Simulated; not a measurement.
# Te2Os: one candidate structure

Where does Te2Os go from the start given, structure reported for this formula (Pa-3, No. 205)?

Program: an electronic-structure code. Level of theory: DFT PBE, scalar-relativistic, plane waves, PAW. These are calculated values, not measurements.

## Step 1: Starting point

The structure is cubic, space group Pa-3 (No. 205). Conventional cell: a = 6.369 Å, b = 6.369 Å, c = 6.369 Å, α = 90.00°, β = 90.00°, γ = 90.00°. Around Te (site symmetry 3) lie 1 Te at 2.65 Å and 3 Os at 2.65 Å. Around Os (site symmetry -3) lie 6 Te at 2.65 Å.

Structure file:

```xyz
12
Lattice="6.3690 0.0000 0.0000 0.0000 6.3690 0.0000 0.0000 0.0000 6.3690" Properties=species:S:1:pos:R:3 pbc="T T T"
Te    2.4202    2.4202    2.4202
Te    0.7643    3.9488    5.6047
Te    5.6047    0.7643    3.9488
Te    3.9488    5.6047    0.7643
Te    3.9488    3.9488    3.9488
Te    5.6047    2.4202    0.7643
Te    0.7643    5.6047    2.4202
Te    2.4202    0.7643    5.6047
Os    0.0000    0.0000    0.0000
Os    3.1845    0.0000    3.1845
Os    3.1845    3.1845    0.0000
Os    0.0000    3.1845    3.1845
```

## Step 2: A first look at the start

The input, input.yaml:

```yaml
crystal:
  lattice:
    - [6.369, 0.0, 0.0]
    - [0.0, 6.369, 0.0]
    - [0.0, 0.0, 6.369]
  atoms:
    - { symbol: Te, position: [0.38, 0.38, 0.38] }
    - { symbol: Te, position: [0.12, 0.62, 0.88] }
    - { symbol: Te, position: [0.88, 0.12, 0.62] }
    - { symbol: Te, position: [0.62, 0.88, 0.12] }
    - { symbol: Te, position: [0.62, 0.62, 0.62] }
    - { symbol: Te, position: [0.88, 0.38, 0.12] }
    - { symbol: Te, position: [0.12, 0.88, 0.38] }
    - { symbol: Te, position: [0.38, 0.12, 0.88] }
    - { symbol: Os, position: [0.0, 0.0, 0.0] }
    - { symbol: Os, position: [0.5, 0.0, 0.5] }
    - { symbol: Os, position: [0.5, 0.5, 0.0] }
    - { symbol: Os, position: [0.0, 0.5, 0.5] }
basis:
  ecutwfc: 420
kpoints:
  mp_grid: { grid: [4, 4, 4] }
hamiltonian:
  xc: pbe
scf:
  occupations: { method: gaussian, width: 0.1 }
  lower_state_search: "off"
output:
  forces: true
  stress: true
  eigenvalues: true
```

Command:

```
$ dft run input.yaml --threads 1 --pin off --max-ram 2560MiB --backend cpu --events-out ev --progress --plain --runs-dir out
```

Output (excerpt; [...] marks lines left out):

```text
[...]
SCF converged after 6 iterations
Free energy (F): -101377.625439 eV
[...]
E sigma→0 (E₀):  -101377.625436 eV
Entropy (-TS):   -0.000006 eV (-0.000 meV/atom)
Fermi energy:    15.546415 eV
[...]
--- Forces (eV/Å), atoms counted from 1 ---
  atom   1  Te    -1.00933432    -1.00933432    -1.00933432
  atom   2  Te     1.00933432     1.00933432    -1.00933432
  atom   3  Te    -1.00933432     1.00933432     1.00933432
  atom   4  Te     1.00933432    -1.00933432     1.00933432
  atom   5  Te     1.00933432     1.00933432     1.00933432
  atom   6  Te    -1.00933432    -1.00933432     1.00933432
  atom   7  Te     1.00933432    -1.00933432    -1.00933432
  atom   8  Te    -1.00933432     1.00933432    -1.00933432
[...]
--- Stress (GPa, compression-positive) ---
        7.889173       0.000000       0.000000
        0.000000       7.889173       0.000000
        0.000000       0.000000       7.889173
  P = ⅓ Tr σ = 7.8892 GPa (78.892 kbar)
--- Band table (eV; the first three rows and the last of 11) ---
[...]
```

Wall time 8.1 s (1 thread of Intel Xeon 6975P-C (Granite Rapids), shared host); peak memory 0.68 GiB.

Read-out: pressure 7.9 GPa, largest force 1.75 eV/Å, gap on this mesh 0.52 eV. With stress or forces this large, a rough relaxation on a coarse mesh goes ahead of the careful one.

(Continued in part 2 of 4.)
